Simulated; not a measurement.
# MnZn (Pm-3m): convergence with scf exx energy threshold

Aim: find how far scf exx energy threshold must go before the results for MnZn settle, at HSE06. This setting moves, with any that are tied to it; all else stays.

All numbers are computed with an electronic-structure code; they aren't measurements. Logs are shortened: lines on timing, memory, paths and dates and some standing lists are left out, and cuts for length are marked.

## 1. Starting point

The structure is cubic, space group Pm-3m (No. 221). The conventional cell has a = 3.070 Å, b = 3.070 Å, c = 3.070 Å, α = 90.00°, β = 90.00°, γ = 90.00°. Zn (site symmetry m-3m) is surrounded by 8 Mn at 2.66 Å. Around Mn (site symmetry m-3m) lie 8 Zn at 2.66 Å.

## 2. With scf exx energy threshold 0.01

Input file input.yaml:

```yaml
crystal:
  lattice:
    - [3.07, 0.0, 0.0]
    - [0.0, 3.07, 0.0]
    - [0.0, 0.0, 3.07]
  atoms:
    - { symbol: Zn, position: [0.5, 0.5, 0.5] }
    - { symbol: Mn, position: [0.0, 0.0, 0.0], spin: 4.0 }
hamiltonian:
  xc: hse06
  pseudopotentials: { kind: paw }
magnetization:
  spin_polarized: true
kpoints:
  mp_grid: { grid: [5, 5, 5] }
scf:
  occupations: { method: gaussian, width: 0.1 }
  exx: { energy_threshold: 0.01 }
output:
  forces: true
  stress: true
  eigenvalues: true
```

Potentials or basis: built-in PAW.

Launch:

```
$ dft run input.yaml --threads 2 --pin off --max-ram 5632MiB --backend cpu --events-out ev --progress --plain --runs-dir out
```

It took 27 s on 2 threads of Arm Neoverse V1, shared host; peak memory 0.83 GiB.

What came out:

```yaml
Free_energy: -7217.1052 eV
Pressure: 9.6 GPa
Band_gap_on_the_k_mesh: none (metal or under the smearing width)
Net_moment: 4.44 μB per cell
Absolute_moment: 4.65 μB per cell
Site_moments: Zn -0.04; Mn +4.26 μB
```

## 3. With scf exx energy threshold 0.001

Edit input.yaml of step 2 so:

```diff
@@ -17,3 +17,3 @@
   occupations: { method: gaussian, width: 0.1 }
-  exx: { energy_threshold: 0.01 }
+  exx: { energy_threshold: 0.001 }
 output:
```

Potentials or basis: built-in PAW.

Launch:

```
$ dft run input.yaml --threads 2 --pin off --max-ram 5632MiB --backend cpu --events-out ev --progress --plain --runs-dir out
```

Wall time 27 s (2 threads of Arm Neoverse V1, shared host); peak memory 0.83 GiB.

Results:

```yaml
Free_energy: -7217.1052 eV
Pressure: 9.6 GPa
Band_gap_on_the_k_mesh: none (metal or under the smearing width)
Net_moment: 4.44 μB per cell
Absolute_moment: 4.65 μB per cell
Site_moments: Zn -0.04; Mn +4.26 μB
```

## 4. With scf exx energy threshold 0.0001

Edit input.yaml of step 3 so:

```diff
@@ -17,3 +17,3 @@
   occupations: { method: gaussian, width: 0.1 }
-  exx: { energy_threshold: 0.001 }
+  exx: { energy_threshold: 0.0001 }
 output:
```

Launch:

```
$ dft run input.yaml --threads 2 --pin off --max-ram 5632MiB --backend cpu --events-out ev --progress --plain --runs-dir out
```

Run time: 27 s. Hardware: 2 threads of Arm Neoverse V1, shared host; peak memory 0.83 GiB.

What came out:

```yaml
Free_energy: -7217.1052 eV
Pressure: 9.6 GPa
Band_gap_on_the_k_mesh: none (metal or under the smearing width)
Net_moment: 4.44 μB per cell
Absolute_moment: 4.65 μB per cell
Site_moments: Zn -0.04; Mn +4.26 μB
```

## 5. With scf exx energy threshold 1e-05

Edit input.yaml of step 4 so:

```diff
@@ -17,3 +17,3 @@
   occupations: { method: gaussian, width: 0.1 }
-  exx: { energy_threshold: 0.0001 }
+  exx: { energy_threshold: 1.0e-05 }
 output:
```

Launch:

```
$ dft run input.yaml --threads 2 --pin off --max-ram 5632MiB --backend cpu --events-out ev --progress --plain --runs-dir out
```

Wall time 29 s (2 threads of Arm Neoverse V1, shared host); peak memory 0.83 GiB.

The run converged. Its results:

- Free energy: -7217.1052 eV
- Pressure: 9.6 GPa
- Band gap on the k mesh: none (metal or under the smearing width)
- Net moment: 4.44 μB per cell
- Absolute moment: 4.65 μB per cell
- Site moments: Zn -0.04; Mn +4.26 μB

## 6. With scf exx energy threshold 1e-06

Edit input.yaml of step 5 so:

```diff
@@ -17,3 +17,3 @@
   occupations: { method: gaussian, width: 0.1 }
-  exx: { energy_threshold: 1.0e-05 }
+  exx: { energy_threshold: 1.0e-06 }
 output:
```

Potentials or basis: built-in PAW.

Launch:

```
$ dft run input.yaml --threads 2 --pin off --max-ram 5632MiB --backend cpu --events-out ev --progress --plain --runs-dir out
```

Run time: 29 s. Hardware: 2 threads of Arm Neoverse V1, shared host; peak memory 0.83 GiB.

Results (log left out):

```
Free energy            : -7217.1052 eV
Pressure               : 9.6 GPa
Band gap on the k mesh : none (metal or under the smearing width)
Net moment             : 4.44 μB per cell
Absolute moment        : 4.65 μB per cell
Site moments           : Zn -0.04; Mn +4.26 μB
```

## 7. With scf exx energy threshold 1e-07

Edit input.yaml of step 6 so:

```diff
@@ -17,3 +17,3 @@
   occupations: { method: gaussian, width: 0.1 }
-  exx: { energy_threshold: 1.0e-06 }
+  exx: { energy_threshold: 1.0e-07 }
 output:
```

Potentials or basis: built-in PAW.

Launch:

```
$ dft run input.yaml --threads 2 --pin off --max-ram 5632MiB --backend cpu --events-out ev --progress --plain --runs-dir out
```

What it wrote:

```text
Warning: output.stress: scf.convergence.dr2_threshold = 1e-7 eV (the SCF's general default) is looser than the 2e-10 eV advised for a printed stress (1e-10 eV for each atom of the cell: 2). What an SCF threshold leaves in a stress goes as its square root, and in the free energy as the threshold itself, and one threshold admits the most on a small cell: of the crystals measured, under no hybrid functional and no lock of the moments, on runs that ended without the residual-converged pass, on stresses that held no estimate of that error, the worst erred by over 100 MPa in a component at 1e-7 eV an atom and by under 5 at 1e-10. Set scf.convergence.dr2_threshold to 2e-10 eV or tighter. The threshold is an SCF's pass mark: one that does not reach it within its budget of iterations ends unconverged, or closes short of it on a stop that the run arms, and scf.convergence.dr2_threshold's page says what that costs each kind of run
Warning: output.stress: scf.exx.energy_threshold = 1e-7 eV is looser than the 2e-8 eV advised for a stress under a hybrid functional (1e-8 eV for each atom of the cell: 2). Every SCF of the exchange loop can meet its threshold on dr2 while the loop round them stops early: no threshold on dr2 bounds what that leaves in the stress. Set scf.exx.energy_threshold to 2e-8 eV or tighter. The threshold is the loop's pass mark: a loop that does not reach it within its budget of cycles ends unconverged, and scf.exx.energy_threshold's page has the law
Warning: RAYON_NUM_THREADS=2 ignored (pool sized by the plan → 2); use --threads N
Engine: dft, aarch64-unknown-linux-gnu
Pseudopotentials: kind: paw
Pseudopotential: Zn, paw, valence charge 12, recommended cutoff 420 eV (normal), Zn.paw
Pseudopotential: Mn, paw, valence charge 15, recommended cutoff 420 eV (normal), Mn.paw
Functional definition: HSE06
  parameter a = 0.25
  parameter omega = 0.11/bohr
  exchange = pbe_x - a*pbe_x_sr(omega) + a*exact_x_sr(omega)
  correlation = pbe_c
Crystal: 2 atoms, lattice volume = 28.934 Å³
Basis set: ecut = 420 eV, 587 PW (Γ), exchange–correlation on 48×48×48 points (8 copies of the dense FFT grid, shifted against one another)
Bands: 20, of which v1, the nominal top of the filled ones, is band 14 counted from 1 (13 counted from 0)
Symmetry: 48 space group operations
Space group: Pm-3m (ITA 221), of the structure as read, at distance tolerance 3.1e-5 Å
Magnetic group: BNS 221.92 (UNI 1594), of the structure as read, at distance tolerance 3.1e-5 Å
k-points: 10 of 125
Non-local potential: Zn, projectors of the file, l = 0: 2, l = 1: 2, l = 2: 3, l = 3: 1
Non-local potential: Mn, projectors of the file, l = 0: 3, l = 1: 2, l = 2: 3, l = 3: 1
[... 109 lines left out ...]
Free energy (F): -7217.105152 eV
Frozen-core exchange: fock
Harris-Foulkes:  -7217.105152 eV  (|F-HF|=1.71e-10)
Internal energy: -7217.103382 eV  (E = F + TS)
E sigma→0 (E₀):  -7217.104267 eV
Entropy (-TS):   -0.001770 eV (-0.885 meV/atom)
Fermi energy:    13.600132 eV
--- Per-component energies (eV) ---
  E_band       = -255.524749
  E_kinetic    = 431.255428
  E_local      = -3417.239911  (includes V_loc(G=0)·N_el)
  E_nonlocal   = 863.658510
  E_hartree    = 1419.717936
  E_xc         = -199.454240
  E_vxc        = -156.500608  (∫ρ·V_xc dr)
  E_exx        = -107.764803  (= α·E_x^exact, valence–valence)
  E_paw        = -3075.305342  (= ΣΔE_a)
  E_vpaw       = -600.604257  (= ΣTr[D̂ρ^β])
  E_aug_tail   = -0.000334  (compensation charges beyond the density's cutoff)
  E_ewald      = -3132.414729
  E_core_change = 0.444104  (= ΣΔE_core)
  E_smearing   = -0.001770  (= −TS)
  E_closure    = -0.000000  (closes the sum)
  Σ components = -7217.105152   (vs F -7217.105152, Δ=0.00e0)
--- Forces (eV/Å), atoms counted from 1 ---
  atom   1  Zn     0.00000000    -0.00000000     0.00000000
  atom   2  Mn    -0.00000000    -0.00000000     0.00000000
  max |Σ_I F_I| component: 1.37e-29 eV/Å
--- Stress (GPa, compression-positive) ---
        9.645117       0.000000       0.000000
        0.000000       9.645117       0.000000
        0.000000       0.000000       9.645117
  P = ⅓ Tr σ = 9.6451 GPa (96.451 kbar)
--- Band table (eV; the first three rows and the last of 20) ---
  k-point 0 ↑: bands = ["-74.3699", "-41.7206", "-41.7206", "-41.7206", "2.3948", "3.5540", "3.5540", "4.1244", "4.1244", "4.1244", "7.6383", "7.6383", "9.0308", "9.0308", "9.0308", "19.6717", "19.6717", "19.6717", "24.6420", "24.6420"]
  k-point 1 ↑: bands = ["-74.3688", "-41.7356", "-41.7192", "-41.7192", "3.1209", "3.6316", "3.7230", "4.0894", "4.0894", "4.1547", "7.6006", "7.7674", "8.7546", "8.7546", "9.0000", "15.6663", "20.7758", "20.7758", "24.9081", "25.8469"]
  k-point 2 ↑: bands = ["-74.3670", "-41.7597", "-41.7169", "-41.7169", "3.7624", "3.7832", "4.0334", "4.0334", "4.2045", "5.3660", "7.5348", "7.7125", "8.3544", "8.3544", "8.9489", "11.2286", "23.6171", "23.6171", "25.6668", "26.7289"]
  k-point 9 ↓: bands = ["-68.5898", "-35.5197", "-35.5180", "-35.5180", "3.8482", "3.8879", "3.8879", "4.3421", "4.3421", "10.1822", "11.9478", "11.9478", "16.7849", "16.9532", "16.9532", "18.0091", "19.4442", "19.4442", "22.7291", "22.7291"]
```

Wall time 30 s (2 threads of Arm Neoverse V1, shared host); peak memory 0.83 GiB.

What came out:

- Free energy: -7217.1052 eV
- Pressure: 9.6 GPa
- Band gap on the k mesh: none (metal or under the smearing width)
- Net moment: 4.44 μB per cell
- Absolute moment: 4.65 μB per cell
- Site moments: Zn -0.04; Mn +4.26 μB

## 8. The series at a glance

```
scf exx energy threshold  energy less the tightest run, at zero smearing (meV/atom)  pressure (GPa)  SCF cycles  CPU time (s)  peak memory (GiB)
                    0.01                                                       0.00            9.60          52            51               0.83
                   0.001                                                       0.00            9.59          53            51               0.83
                  0.0001                                                       0.00            9.59          54            51               0.83
                   1e-05                                                       0.00            9.64          59            55               0.83
                   1e-06                                                       0.00            9.65          61            55               0.83
                   1e-07                                                       0.00            9.65          62            56               0.83
```

Against the tightest run, the energy stays within 1 meV/atom from 0.01 on; the pressure stays within 0.1 GPa from 0.01 on. The tightest run that finished is the yardstick and may itself not be fully converged.

Caveats: all runs use coarse meshes; the magnetic or orbital state may not be the lowest; the PAW data sets come from PBE, with cores solved anew for the run's functional, which leaves a small shift of forces and pressure; the thresholds are loose for stress.
